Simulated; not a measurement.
# NiRh (R-3m): further runs, part 2 of 2

The steps go on from the part before.

## Step 5: Single point, PBEsol, collinear spin, ferromagnetic start

input.yaml reads:

```yaml
crystal:
  lattice:
    - [1.31412834, 0.7587123509, 4.1117064147]
    - [-1.31412834, 0.7587123509, 4.1117064147]
    - [0.0, -1.5174247017, 4.1117064147]
  atoms:
    - { symbol: Rh, position: [0.5, 0.5, 0.5], spin: 0.45 }
    - { symbol: Ni, position: [0.0, 0.0, 0.0], spin: 0.75 }
hamiltonian:
  xc: pbesol
  pseudopotentials: { kind: paw }
magnetization:
  spin_polarized: true
  initial_magnetization: 1.2
  spin_locking: { lock_magnetization: hard }
kpoints:
  mp_grid: { grid: [10, 10, 10] }
scf:
  occupations: { method: fermi_dirac, width: 0.05 }
  lower_state_search: "off"
output:
  forces: true
  stress: true
  eigenvalues: true
```

Potentials or basis: built-in PAW.

The run is started by

```console
dft run input.yaml --threads 2 --pin off --max-ram 5632MiB --backend cpu --events-out ev --progress --plain --runs-dir out
```

Log:

```text
Warning: output.stress: scf.convergence.dr2_threshold = 1e-7 eV (the SCF's general default) is looser than the 2e-10 eV advised for a printed stress (1e-10 eV for each atom of the cell: 2). What an SCF threshold leaves in a stress goes as its square root, and in the free energy as the threshold itself, and one threshold admits the most on a small cell: of the crystals measured, under no hybrid functional and no lock of the moments, on runs that ended without the residual-converged pass, on stresses that held no estimate of that error, the worst erred by over 100 MPa in a component at 1e-7 eV an atom and by under 5 at 1e-10. Set scf.convergence.dr2_threshold to 2e-10 eV or tighter. The threshold is an SCF's pass mark: one that does not reach it within its budget of iterations ends unconverged, or closes short of it on a stop that the run arms, and scf.convergence.dr2_threshold's page says what that costs each kind of run
Warning: RAYON_NUM_THREADS=2 ignored (pool sized by the plan → 2); use --threads N
basis.fft_grid_basis auto: the FFT boxes are laid along the combinations [[1, 0, -1], [0, 1, -1], [0, 0, 1]] of the cell's own vectors, 2.628, 2.628 and 4.383 Å long. The dense box has 18×18×30 points. Along the cell's own vectors, as sized, it would have 30×30×30, 2.78 times as many. Of the 12 symmetry operations that the crystal satisfies within crystal.symmetry.tolerance (time reversal apart; of a slab, those that keep its plane) the dense box along the cell's own vectors carries 12, and the one as laid loses 8 of those. basis.fft_grid_basis: typed keeps the cell's own vectors: state it where this run's energies or levels are differenced outside the engine with another run's, or held beside a run that keeps those vectors.
Engine: dft, aarch64-unknown-linux-gnu
Pseudopotentials: kind: paw
Pseudopotential: Rh, paw, valence charge 17, recommended cutoff 420 eV (normal), Rh.paw
Pseudopotential: Ni, paw, valence charge 18, recommended cutoff 420 eV (normal), Ni.paw
Functional definition: PBEsol
  exchange = pbesol_x
  correlation = pbesol_c
Crystal: 2 atoms, lattice volume = 24.597 Å³
Basis set: ecut = 420 eV, 493 PW (Γ), FFT grids on a1−a3, a2−a3, a3, exchange–correlation on 36×36×60 points (8 copies of the dense FFT grid, shifted against one another)
Bands: 23, of which v1, the nominal top of the filled ones, is band 18 counted from 1 (17 counted from 0)
Symmetry: 12 space group operations
Space group: R-3m (ITA 166), of the structure as read, at distance tolerance 2.9e-5 Å
Magnetic group: BNS 166.97 (UNI 1327), of the structure as read, at distance tolerance 2.9e-5 Å
k-points: 116 of 1000
Non-local potential: Rh, projectors of the file, l = 0: 3, l = 1: 2, l = 2: 2, l = 3: 1
Non-local potential: Ni, projectors of the file, l = 0: 3, l = 1: 2, l = 2: 3, l = 3: 1
PAW form: soft (Blöchl's): semilocal exchange-correlation on the pseudo side does not see the compensation charge
PAW frozen core: Rh, regenerated for the run's functional, and the local potential with it (the file was generated under x = pbe(κ = 0.804, μ = 0.2195149727645171), c = pbe(β = 0.06672455060314922))
PAW frozen core: Ni, regenerated for the run's functional, and the local potential with it (the file was generated under x = pbe(κ = 0.804, μ = 0.2195149727645171), c = pbe(β = 0.06672455060314922))
PAW one-centre angular grid: Rh, 590 points (default); XC on 64 Gauss nodes
PAW one-centre angular grid: Ni, 590 points (default); XC on 64 Gauss nodes
Initial density: superposition of atomic densities (chi_scale 0.1, normalization cell)
Starting moments: Σ|m| = 1.2 μB on 2 of 2 sites
Initial wavefunctions: pseudopotential atomic-orbital guess
Functional: x = pbesol(κ = 0.804, μ = 0.12345679012345678), c = pbesol(β = 0.046)
SCF iter   1: F=—  HF=-12146.167031 eV  |F-HF|=—  |Δ(HF+E_count)|=         —  Δρ=1.86e-1 (↑1.02e-1 ↓1.86e-1)  dr2=2.66e1  dr2_m=4.96e-1  M=1.200 μB ∫|m|=1.200 μB  β_m=0.30  ethr=3.10e-3  ⟨swp⟩=5.1  Hψ=20674  notcnv=0
preconditioner: auto → none  [metal: Δε(μ)=0.014 eV  Ē_g=10.084 eV  σ=0.050 eV  W_gap=0.07  n_scr=8 (ndim 8)  ℏωp=32.6 eV  f_vac=0.000  D(μ)=2.32/eV (n_scr^D=28)  sad-step TF]
SCF iter   2: F=—  HF=-12144.319220 eV  |F-HF|=—  |Δ(HF+E_count)|=    1.85e0  Δρ=1.29e-1 (↑6.66e-2 ↓1.29e-1)  dr2=5.34e0  dr2_m=2.56e-1  M=1.200 μB ∫|m|=1.218 μB  β_m=0.25  ethr=3.10e-3  ⟨swp⟩=3.0  Hψ=12977  notcnv=0  defer=112
SCF iter   3: F=—  HF=-12143.595349 eV  |F-HF|=—  |Δ(HF+E_count)|=   7.24e-1  Δρ=2.07e-2 (↑1.84e-2 ↓2.07e-2)  dr2=1.06e-1  dr2_m=4.03e-2  M=1.200 μB ∫|m|=1.217 μB  β_m=0.28  ethr=3.10e-3  ⟨swp⟩=2.5  Hψ=12078  notcnv=0  defer=68
SCF iter   4: F=—  HF=-12143.596465 eV  |F-HF|=—  |Δ(HF+E_count)|=   1.12e-3  Δρ=3.59e-2 (↑9.82e-3 ↓3.59e-2)  dr2=2.65e-1  dr2_m=8.51e-2  M=1.200 μB ∫|m|=1.231 μB  β_m=0.28  ethr=3.03e-4  ⟨swp⟩=2.3  Hψ=7721  notcnv=0  defer=71
SCF iter   5: F=—  HF=-12143.611482 eV  |F-HF|=—  |Δ(HF+E_count)|=   1.50e-2  Δρ=2.20e-2 (↑1.44e-2 ↓2.20e-2)  dr2=3.11e-1  dr2_m=6.28e-3  M=1.200 μB ∫|m|=1.247 μB  β_m=0.28  ethr=3.03e-4  ⟨swp⟩=2.9  Hψ=10226  notcnv=0  defer=72
SCF iter   6: F=—  HF=-12143.594810 eV  |F-HF|=—  |Δ(HF+E_count)|=   1.67e-2  Δρ=6.54e-3 (↑6.54e-3 ↓3.37e-3)  dr2=1.54e-2  dr2_m=1.86e-3  M=1.200 μB ∫|m|=1.259 μB  β_m=0.48  ethr=3.03e-4  ⟨swp⟩=2.0  Hψ=7552  notcnv=0  defer=75
SCF iter   7: F=—  HF=-12143.594640 eV  |F-HF|=—  |Δ(HF+E_count)|=   1.70e-4  Δρ=1.67e-3 (↑1.20e-3 ↓1.67e-3)  dr2=4.22e-4  dr2_m=2.62e-4  M=1.200 μB ∫|m|=1.275 μB  β_m=0.52  ethr=4.40e-5  ⟨swp⟩=1.8  Hψ=6047  notcnv=0  defer=75
SCF iter   8: F=—  HF=-12143.594667 eV  |F-HF|=—  |Δ(HF+E_count)|=   2.63e-5  Δρ=8.03e-4 (↑8.03e-4 ↓6.86e-4)  dr2=1.38e-4  dr2_m=3.82e-5  M=1.200 μB ∫|m|=1.276 μB  β_m=0.56  ethr=1.21e-6  ⟨swp⟩=2.6  Hψ=8194  notcnv=0  defer=75
SCF iter   9: F=—  HF=-12143.594673 eV  |F-HF|=—  |Δ(HF+E_count)|=   6.41e-6  Δρ=7.76e-4 (↑2.42e-4 ↓7.76e-4)  dr2=9.35e-5  dr2_m=5.51e-5  M=1.200 μB ∫|m|=1.276 μB  β_m=0.56  ethr=3.94e-7  ⟨swp⟩=2.2  Hψ=6947  notcnv=0  defer=75
SCF iter  10: F=—  HF=-12143.594682 eV  |F-HF|=—  |Δ(HF+E_count)|=   8.54e-6  Δρ=4.51e-4 (↑5.08e-5 ↓4.51e-4)  dr2=6.14e-5  dr2_m=1.05e-5  M=1.200 μB ∫|m|=1.277 μB  β_m=0.72  ethr=2.67e-7  ⟨swp⟩=1.0  Hψ=5266  notcnv=0  defer=75
iter 11 did not close the SCF: its close was put off for a magnetic moment that had not settled (scf_convergence_deferred on its scf_iter line)
SCF iter  11: F=-12143.594679 eV  HF=-12143.594679 eV  |F-HF|=2.68e-8  |Δ(HF+E_count)|=   2.64e-6  Δρ=1.93e-5 (↑1.31e-5 ↓1.93e-5)  dr2=6.80e-8  dr2_m=2.73e-8  M=1.200 μB ∫|m|=1.277 μB  β_m=0.69  ethr=2.86e-10  ⟨swp⟩=5.4  Hψ=23191  notcnv=0
SCF iter  12: F=—  HF=-12143.594679 eV  |F-HF|=—  |Δ(HF+E_count)|=   3.17e-8  Δρ=1.56e-5 (↑1.22e-5 ↓1.56e-5)  dr2=2.39e-7  dr2_m=1.27e-8  M=1.200 μB ∫|m|=1.277 μB  β_m=0.58  ethr=1.94e-10  ⟨swp⟩=2.0  Hψ=8911  notcnv=0  recentre
SCF iter  13: F=—  HF=-12143.594679 eV  |F-HF|=—  |Δ(HF+E_count)|=   1.67e-8  Δρ=1.66e-5 (↑7.66e-6 ↓1.66e-5)  dr2=1.04e-7  dr2_m=5.20e-9  M=1.200 μB ∫|m|=1.277 μB  β_m=0.55  ethr=1.94e-10  ⟨swp⟩=2.4  Hψ=8910  notcnv=0
SCF iter  14: F=-12143.594679 eV  HF=-12143.594679 eV  |F-HF|=1.33e-9  |Δ(HF+E_count)|=   5.19e-9  Δρ=2.15e-6 (↑9.79e-7 ↓2.15e-6)  dr2=1.61e-9  dr2_m=1.95e-10  M=1.200 μB ∫|m|=1.277 μB  ethr=1.94e-10  ⟨swp⟩=3.1  Hψ=14575  notcnv=0
SCF 1 converged in 14 iterations: F = -12143.594679 eV  dr2 = 1.61e-9
SCF converged after 14 iterations
Stability checked in part: among states of this total moment the steps that led to this state did not find it unstable. No probe was made; neither looks for a lower state of another moment (fixed_total_moment; see scf.lower_state_search)
Magnetization: 1.2000 μB (18.1000 up, 16.9000 down)
Absolute magnetization: 1.2776 μB (∫|ρ↑−ρ↓|, with the PAW one-centre terms)
Spin contamination: 0.0106 ħ² per cell (⟨S²⟩ above its minimum at these occupations)
Per-site moments (μB) at R_I (Å): [(0.43468545789467333, 1.0540250929184372), (0.790556001867632, 1.0540250929184372)]
Free energy (F): -12143.594679 eV
Harris-Foulkes:  -12143.594679 eV  (|F-HF|=1.33e-9)
Internal energy: -12143.567479 eV  (E = F + TS)
E sigma→0 (E₀):  -12143.581079 eV
Entropy (-TS):   -0.027200 eV (-13.600 meV/atom)
Fermi energy:    20.354845 (↑ 20.395195, ↓ 20.314495) eV
--- Per-component energies (eV) ---
  E_band       = -361.821159
  E_kinetic    = 855.946501
  E_local      = -5073.192957  (includes V_loc(G=0)·N_el)
  E_nonlocal   = 993.594629
  E_hartree    = 2022.178770
  E_xc         = -305.137076
  E_vxc        = -387.361166  (∫ρ·V_xc dr)
  E_paw        = -5118.903428  (= ΣΔE_a)
  E_vpaw       = -795.164844  (= ΣTr[D̂ρ^β])
  E_aug_tail   = 0.001299  (compensation charges beyond the density's cutoff)
  E_ewald      = -5518.528705
  E_core_change = 0.473489  (= ΣΔE_core)
  E_smearing   = -0.027200  (= −TS)
  E_closure    = 0.000000  (closes the sum)
  Σ components = -12143.594679   (vs F -12143.594679, Δ=0.00e0)
--- Forces (eV/Å), atoms counted from 1 ---
  atom   1  Rh     0.00000000     0.00000000     0.00000000
  atom   2  Ni    -0.00000000     0.00000000     0.00000000
  max |Σ_I F_I| component: 7.44e-29 eV/Å
--- Stress (GPa, compression-positive) ---
       -3.291091       0.000000      -0.000000
        0.000000      -3.291091       0.000000
       -0.000000       0.000000       1.756307
  P = ⅓ Tr σ = -1.6086 GPa (-16.086 kbar)
--- Band table (eV; the first three rows and the last of 232) ---
  k-point 0 ↑: bands = ["-83.0896", "-58.4269", "-43.7489", "-43.5015", "-43.5015", "-26.3140", "-25.9760", "-25.9760", "11.8083", "14.5675", "17.1439", "17.1439", "17.7128", "17.7128", "17.8630", "19.0672", "19.0672", "20.4654", "20.4654", "20.9838", "28.2821", "36.8110", "39.7985"]
  k-point 1 ↑: bands = ["-83.0886", "-58.4174", "-43.7477", "-43.5101", "-43.5036", "-26.3048", "-26.0454", "-25.9924", "12.1580", "14.8364", "16.9602", "17.3633", "17.5412", "17.8150", "17.9396", "18.8973", "19.1243", "19.1820", "20.3610", "22.6134", "28.3728", "37.1212", "38.8742"]
  k-point 2 ↑: bands = ["-83.0860", "-58.3922", "-43.7446", "-43.5327", "-43.5093", "-26.2808", "-26.2251", "-26.0351", "13.1155", "15.4319", "16.6393", "17.0017", "17.7951", "18.0575", "18.1081", "18.1973", "18.8332", "19.3666", "20.0871", "24.4722", "28.8133", "34.5670", "38.1831"]
  k-point 115 ↓: bands = ["-82.1166", "-58.0760", "-42.7810", "-42.5617", "-42.5617", "-25.8945", "-25.6465", "-25.6465", "13.9083", "14.1672", "17.3365", "17.7769", "17.7769", "18.4084", "18.9412", "18.9412", "19.5555", "19.5555", "20.1024", "20.1024", "34.6509", "37.4474", "38.0809"]
```

It took 5.9 s on 2 threads of Arm Neoverse V2, shared host; peak memory 0.37 GiB.

What came out:

| Item | Value |
| --- | --- |
| Free energy | -12143.5947 eV |
| Pressure | -1.6 GPa |
| Net moment | 1.20 μB per cell |
| Absolute moment | 1.28 μB per cell |
| Site moments | Rh +0.43; Ni +0.79 μB |

Caveat: the total moment is fixed, so each spin has its own Fermi level; the PAW data sets come from PBE, with cores solved anew for the run's functional, which leaves a small shift of forces and pressure; the thresholds are loose for stress.

## Step 6: The reference run

An earlier run on the cell as given: functional PBEsol; potentials or basis built-in PAW; cutoff 420 eV (not typed: the program's choice for these potentials); k mesh 12 × 12 × 12; occupations fermi-dirac, width 0.05 eV; collinear spin, ferromagnetic start; starting moments [0.6, 1.0] μB.

* Pressure: -2.2 GPa
* Band gap on the k mesh: none (metal or under the smearing width)
* Net moment: 0.99 μB per cell
* Absolute moment: 1.05 μB per cell
* Site moments: Rh +0.34; Ni +0.67 μB

## Step 7: Overview

| spin | fixed moment (μB) | k mesh | pressure (GPa) | moment (μB) |
| --- | --- | --- | --- | --- |
| collinear, program default start | 0.0 | 10 × 10 × 10 | -3.8 | 0.00 |
| collinear, ferromagnetic start | 0.4 | 10 × 10 × 10 | -3.5 | 0.40 |
| collinear, ferromagnetic start | 0.8 | 10 × 10 × 10 | -2.7 | 0.80 |
| collinear, ferromagnetic start | 1.2 | 10 × 10 × 10 | -1.6 | 1.20 |
| collinear, ferromagnetic start | - | 12 × 12 × 12 | -2.2 | 0.99 |

Alike in all rows: task single point; level PBEsol; potentials or basis built-in PAW; cell as given; cutoff (eV) 420; smearing fermi-dirac 0.05 eV.

Caveats: the PAW data sets come from PBE, with cores solved anew for the run's functional, which leaves a small shift of forces and pressure; the total moment is fixed, so each spin has its own Fermi level (some runs); the thresholds are loose for stress (some runs).

Total energies depend on the potentials used, so only differences within one code and one set of settings carry meaning.
